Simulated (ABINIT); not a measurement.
# Mg2TeS (R3m) in ABINIT: single point with LDA

Aim: the single point of Mg2TeS with LDA.

All numbers are computed with ABINIT 10.8.3 (patched build); they aren't measurements. Logs are shortened: lines on timing, memory, paths and dates and some standing lists are left out, and cuts for length are marked. The log counts tension as positive stress, the text compression.

### 1 Starting point

The structure is trigonal, space group R3m (No. 160). The conventional cell has a = 4.310 Å, b = 4.310 Å, c = 21.245 Å, α = 90.00°, β = 90.00°, γ = 120.00°. Around Te (site symmetry 3m) lie 4 Mg at 2.74 to 2.81 Å. S (site symmetry 3m) has 4 Mg at 2.47 to 2.58 Å as nearest neighbours. Around Mg (site symmetry 3m) lie 1 S at 2.47 Å and 3 Te at 2.74 Å. Mg (site symmetry 3m) is surrounded by 3 S at 2.58 Å and 1 Te at 2.81 Å.

The cell comes from a database or a generator and needn't be the stable form of this composition.

### 2 Single point, LDA

Input file run.abi:

```
pp_dirpath "./"
pseudos "Te.hgh, S.hgh, Mg.hgh"

acell 7.5058973339 7.5058973339 7.5058973339 Angstrom
rprim
     0.2870769388     0.1657439479     0.9434594718
    -0.2870769388     0.1657439479     0.9434594718
     0.0000000000    -0.3314878958     0.9434594718
ntypat 3
znucl 52 16 12
natom 4
typat 1 2 3 3
xcart
     0.0000000000     0.0000000001    18.6293919170
     0.0000000000     0.0000000000     7.9428835578
     0.0000000000     0.0000000000    10.4086511538
     0.0000000000     0.0000000000     0.1970572477 Angstrom

ecut 28.0

kptopt 1
ngkpt 5 5 5
nshiftk 1
shiftk 0.0 0.0 0.0

ixc 7

nband 12
occopt 3
tsmear 0.00183747

nstep 100
tolvrs 1.0e-10

iomode 3
prtwf 0
prteig 0
prtebands 0
enunit 1
prtden 1
prtvha 1
prtvclmb 1
prtpot 1
prtelf 1
```

Potentials or basis: HGH LDA.

Command:

```console
$ abinit run.abi > log 2>&1
```

run.abo:

```text
.Version 10.8.3 of ABINIT
 Symmetries : space group R3 m (#160); Bravais hR (rhombohedral)
================================================================================
 Values of the parameters that define the memory need of the present run
     intxc =       0    ionmov =       0      iscf =       7    lmnmax =       6
     lnmax =       6     mgfft =      72  mpssoang =       3    mqgrid =    3001
     natom =       4  nloc_mem =       1    nspden =       1   nspinor =       1
    nsppol =       1      nsym =       6    n1xccc =       0    ntypat =       3
    occopt =       3   xclevel =       1
       mpw =        5451          nfft =      373248          nkpt =          19
================================================================================
================================================================================

--------------------------------------------------------------------------------
------------- Echo of variables that govern the present computation ------------
--------------------------------------------------------------------------------
 -outvars: echo values of preprocessed input variables --------
            acell      1.4184090290E+01  1.4184090290E+01  1.4184090290E+01 Bohr
              amu      1.27600000E+02  3.20660000E+01  2.43050000E+01
             ecut      2.80000000E+01 Hartree
           enunit           1
              ixc           7
         kptrlatt        5    0    0      0    5    0      0    0    5
          kptrlen      4.07192522E+01
            natom           4
            nband          12
            ngfft          72      72      72
             nkpt          19
            nstep         100
             nsym           6
           ntypat           3
           occopt           3
        prtebands           0
           prteig           0
           prtelf           1
           prtpot           1
         prtvclmb           1
           prtvha           1
            prtwf           0
            rprim      2.8707693880E-01  1.6574394790E-01  9.4345947180E-01
                      -2.8707693880E-01  1.6574394790E-01  9.4345947180E-01
                       0.0000000000E+00 -3.3148789580E-01  9.4345947180E-01
          spgroup         160
           tolvrs      1.00000000E-10
           tsmear      1.83747000E-03 Hartree
            typat      1  2  3  3
           xangst     -6.9242524373E-17  9.9999819568E-11  1.8629391917E+01
                       3.5666331029E-17  9.9999752129E-11  7.9428835578E+00
                      -1.1508874313E-16  1.0000033621E-10  1.0408651154E+01
                      -1.3618255781E-19  9.9999976187E-11  1.9705724770E-01
            xcart     -1.3084940733E-16  1.8897227162E-10  3.5204448615E+01
                       6.7399597560E-17  1.8897214418E-10  1.5009874574E+01
                      -2.1748620469E-16  1.8897324794E-10  1.9669500021E+01
                      -2.5734773738E-19  1.8897256759E-10  3.7238422928E-01
             xred      8.7690300001E-01  8.7690300001E-01  8.7690299997E-01
                       3.7387900001E-01  3.7387900001E-01  3.7387899997E-01
                       4.8994500001E-01  4.8994500001E-01  4.8994499997E-01
                       9.2756700111E-03  9.2756700111E-03  9.2756699709E-03
            znucl       52.00000   16.00000   12.00000

================================================================================

 chkinp: Checking input parameters for consistency.

================================================================================
== DATASET  1 ==================================================================

--- !DatasetInfo
iteration_state: {dtset: 1, }
dimensions: {natom: 4, nkpt: 19, mband: 12, nsppol: 1, nspinor: 1, nspden: 1, mpw: 5451, }
cutoff_energies: {ecut:  28.0, pawecutdg:  -1.0, }
electrons: {nelect:   1.60000000E+01, charge:   0.00000000E+00, occopt:   3.00000000E+00, tsmear:   1.83747000E-03, }
meta: {optdriver: 0, ionmov: 0, optcell: 0, iscf: 7, paral_kgb: 0, }
...

 Exchange-correlation functional for the present dataset will be:
  LDA: Perdew-Wang 92 LSD fit to Ceperley-Alder data - ixc=7
  J.P.Perdew and Y.Wang, PRB 45, 13244 (1992)

 Real(R)+Recip(G) space primitive vectors, cartesian coordinates (Bohr,Bohr^-1):
 R(1)=  4.0719252  2.3509271 13.3821143  G(1)=  0.1227920  0.0708940  0.0249089
 R(2)= -4.0719252  2.3509271 13.3821143  G(2)= -0.1227920  0.0708940  0.0249089
 R(3)=  0.0000000 -4.7018542 13.3821143  G(3)=  0.0000000 -0.1417880  0.0249089
 Unit cell volume ucvol=  7.6862578E+02 bohr^3
 Angles (23,13,12)=  3.33660746E+01  3.33660746E+01  3.33660746E+01 degrees

 getcut: wavevector=  0.0000  0.0000  0.0000  ngfft=  72  72  72
         ecut(hartree)=     28.000   => boxcut(ratio)=   2.13103

[... 74 lines left out ...]

--- !ResultsGS
iteration_state: {dtset: 1, }
comment   : Summary of ground state results
lattice_vectors:
- [  4.0719252,   2.3509271,  13.3821143, ]
- [ -4.0719252,   2.3509271,  13.3821143, ]
- [  0.0000000,  -4.7018542,  13.3821143, ]
lattice_lengths: [  14.18409,   14.18409,   14.18409, ]
lattice_angles: [ 33.366,  33.366,  33.366, ] # degrees, (23, 13, 12)
lattice_volume:   7.6862578E+02
convergence: {deltae:  2.487E-13, res2:  1.752E-11, residm:  4.188E-05, diffor: null, }
etotal    :  -2.04396428E+01
entropy   :   0.00000000E+00
fermie    :   9.13281209E-02
cartesian_stress_tensor: # hartree/bohr^3
- [  1.03362528E-04,   0.00000000E+00,   0.00000000E+00, ]
- [  0.00000000E+00,   1.03362528E-04,   0.00000000E+00, ]
- [  0.00000000E+00,   0.00000000E+00,   1.08915188E-04, ]
pressure_GPa:  -3.0955E+00
xred      :
- [  8.7690E-01,   8.7690E-01,   8.7690E-01, Te]
- [  3.7388E-01,   3.7388E-01,   3.7388E-01,  S]
- [  4.8995E-01,   4.8995E-01,   4.8994E-01, Mg]
- [  9.2757E-03,   9.2757E-03,   9.2757E-03, Mg]
cartesian_forces: # hartree/bohr
- [  1.38668668E-20,  -3.21170043E-19,  -1.12201085E-03, ]
- [ -7.52923153E-20,   3.96691756E-19,   1.71303056E-03, ]
- [  7.13893040E-21,  -1.16945502E-19,  -1.01709340E-04, ]
- [  5.42865181E-20,   4.14237891E-20,  -4.89310364E-04, ]
force_length_stats: {min:   1.01709340E-04, max:   1.71303056E-03, mean:   8.56515278E-04, }
...

 Integrated electronic density in atomic spheres:
 ------------------------------------------------
 Atom  Sphere_radius  Integrated_density
    1        2.00000          2.21987399
    2        2.00000          3.90410427
    3        2.00000          0.35131798
    4        2.00000          0.29283161
================================================================================

 ----iterations are completed or convergence reached----

 Mean square residual over all n,k,spin=   48.830E-08; max=  41.884E-06
 reduced coordinates (array xred) for    4 atoms
       0.876903000012      0.876903000012      0.876902999972
       0.373879000010      0.373879000010      0.373878999970
       0.489945000010      0.489945000010      0.489944999969
       0.009275670011      0.009275670011      0.009275669971
 rms dE/dt=  1.4104E-02; max dE/dt=  1.5014E-02; dE/dt below (all hartree)
    1       0.015013785592      0.015013785592      0.015013785592
    2      -0.022925062695     -0.022925062695     -0.022925062695
    3       0.001359994082      0.001359994082      0.001359994082
    4       0.006546915299      0.006546915299      0.006546915299

 cartesian coordinates (angstrom) at end:
    1     -0.00000000000000     0.00000000010000    18.62939191700000
    2      0.00000000000000     0.00000000010000     7.94288355780000
    3     -0.00000000000000     0.00000000010000    10.40865115380000
    4     -0.00000000000000     0.00000000010000     0.19705724770000

 cartesian forces (hartree/bohr) at end:
    1      0.00000000000000    -0.00000000000000    -0.00112201085334
    2     -0.00000000000000     0.00000000000000     0.00171303055660
    3      0.00000000000000    -0.00000000000000    -0.00010170933968
    4      0.00000000000000     0.00000000000000    -0.00048931036358
 frms,max,avg= 6.0849209E-04 1.7130306E-03   0.000E+00  0.000E+00  8.160E-08 h/b

 cartesian forces (eV/Angstrom) at end:
    1      0.00000000000000    -0.00000000000000    -0.05769611784876
    2     -0.00000000000000     0.00000000000000     0.08808757293038
    3      0.00000000000000    -0.00000000000000    -0.00523010453155
    4      0.00000000000000     0.00000000000000    -0.02516135055007
 frms,max,avg= 3.1289921E-02 8.8087573E-02   0.000E+00  0.000E+00  4.196E-06 e/A
 length scales= 14.184090290252 14.184090290252 14.184090290252 bohr
              =  7.505897333900  7.505897333900  7.505897333900 angstroms
 Fermi (or HOMO) energy (eV) =   2.48516   Average Vxc (eV)=  -7.65270
 Eigenvalues (   eV  ) for nkpt=  19  k points:
 kpt#   1, nband= 12, wtk=  0.00800, kpt=  0.0000  0.0000  0.0000 (reduced coord)
 -10.33197   -8.55528   -2.24643   -0.07019   -0.07019    0.87651    1.79363    1.79363
   3.07925    5.34685    7.27038    7.27243
 prteigrs : prtvol=0 or 1, do not print more k-points.

--- !EnergyTerms
iteration_state     : {dtset: 1, }
comment             : Components of total free energy in Hartree
kinetic             :  7.18951649734314E+00
hartree             :  3.39575645633220E+00
xc                  : -4.94635036572193E+00
Ewald energy        : -1.75358346234066E+01
psp_core            :  5.25927972611771E-01
local_psp           : -1.16124873255388E+01
non_local_psp       :  2.54382855879899E+00
internal            : -2.04396428295812E+01
'-kT*entropy'       : -5.71160208780363E-09
total_energy        : -2.04396428352928E+01
total_energy_eV     : -5.56191015921052E+02
band_energy         : -1.54327971733540E+00
...

 Cartesian components of stress tensor (hartree/bohr^3)
  sigma(1 1)=  1.03362528E-04  sigma(3 2)=  0.00000000E+00
  sigma(2 2)=  1.03362528E-04  sigma(3 1)=  0.00000000E+00
  sigma(3 3)=  1.08915188E-04  sigma(2 1)=  0.00000000E+00

-Cartesian components of stress tensor (GPa)         [Pressure= -3.0955E+00 GPa]
- sigma(1 1)=  3.04103056E+00  sigma(3 2)=  0.00000000E+00
- sigma(2 2)=  3.04103056E+00  sigma(3 1)=  0.00000000E+00
- sigma(3 3)=  3.20439547E+00  sigma(2 1)=  0.00000000E+00

== END DATASET(S) ==============================================================
================================================================================

 -outvars: echo values of variables after computation  --------
            acell      1.4184090290E+01  1.4184090290E+01  1.4184090290E+01 Bohr
           etotal     -2.0439642835E+01
            fcart      1.3866866806E-20 -3.2117004321E-19 -1.1220108533E-03
                      -7.5292315300E-20  3.9669175607E-19  1.7130305566E-03
                       7.1389303994E-21 -1.1694550192E-19 -1.0170933968E-04
                       5.4286518095E-20  4.1423789060E-20 -4.8931036358E-04
            rprim      2.8707693880E-01  1.6574394790E-01  9.4345947180E-01
                      -2.8707693880E-01  1.6574394790E-01  9.4345947180E-01
                       0.0000000000E+00 -3.3148789580E-01  9.4345947180E-01
           strten      1.0336252799E-04  1.0336252793E-04  1.0891518827E-04
                       0.0000000000E+00  0.0000000000E+00  0.0000000000E+00
           xangst     -6.9242524373E-17  9.9999819568E-11  1.8629391917E+01
                       3.5666331029E-17  9.9999752129E-11  7.9428835578E+00
                      -1.1508874313E-16  1.0000033621E-10  1.0408651154E+01
                      -1.3618255781E-19  9.9999976187E-11  1.9705724770E-01
             xred      8.7690300001E-01  8.7690300001E-01  8.7690299997E-01
                       3.7387900001E-01  3.7387900001E-01  3.7387899997E-01
                       4.8994500001E-01  4.8994500001E-01  4.8994499997E-01
                       9.2756700111E-03  9.2756700111E-03  9.2756699709E-03
 Calculation completed.
```

Wall time 2.7 min (1 thread of Intel Xeon Platinum 8488C (Sapphire Rapids), shared host); peak memory 0.16 GiB.

Results:

| Quantity | Value |
| --- | --- |
| Free energy | -556.1910 eV |
| Pressure | -3.1 GPa |
| Largest force | 0.088 eV/Å |
| Band gap on the k mesh | 1.29 eV, direct |
| Valence electrons inside the program's atomic spheres | Te 2.22; S 3.90; Mg 0.35, 0.29 |

Forces on the atoms (eV/Å):
```
Te   0.000  0.000 -0.058
S    0.000  0.000  0.088
Mg   0.000  0.000 -0.005
Mg   0.000  0.000 -0.025
```

Caveat: spin-orbit coupling is left out, which moves the levels of the heavy elements; an odd mesh through Γ misses points on the zone boundary, where band edges often lie; HGH potentials are hard and often keep d shells in the core, so these values are rough.
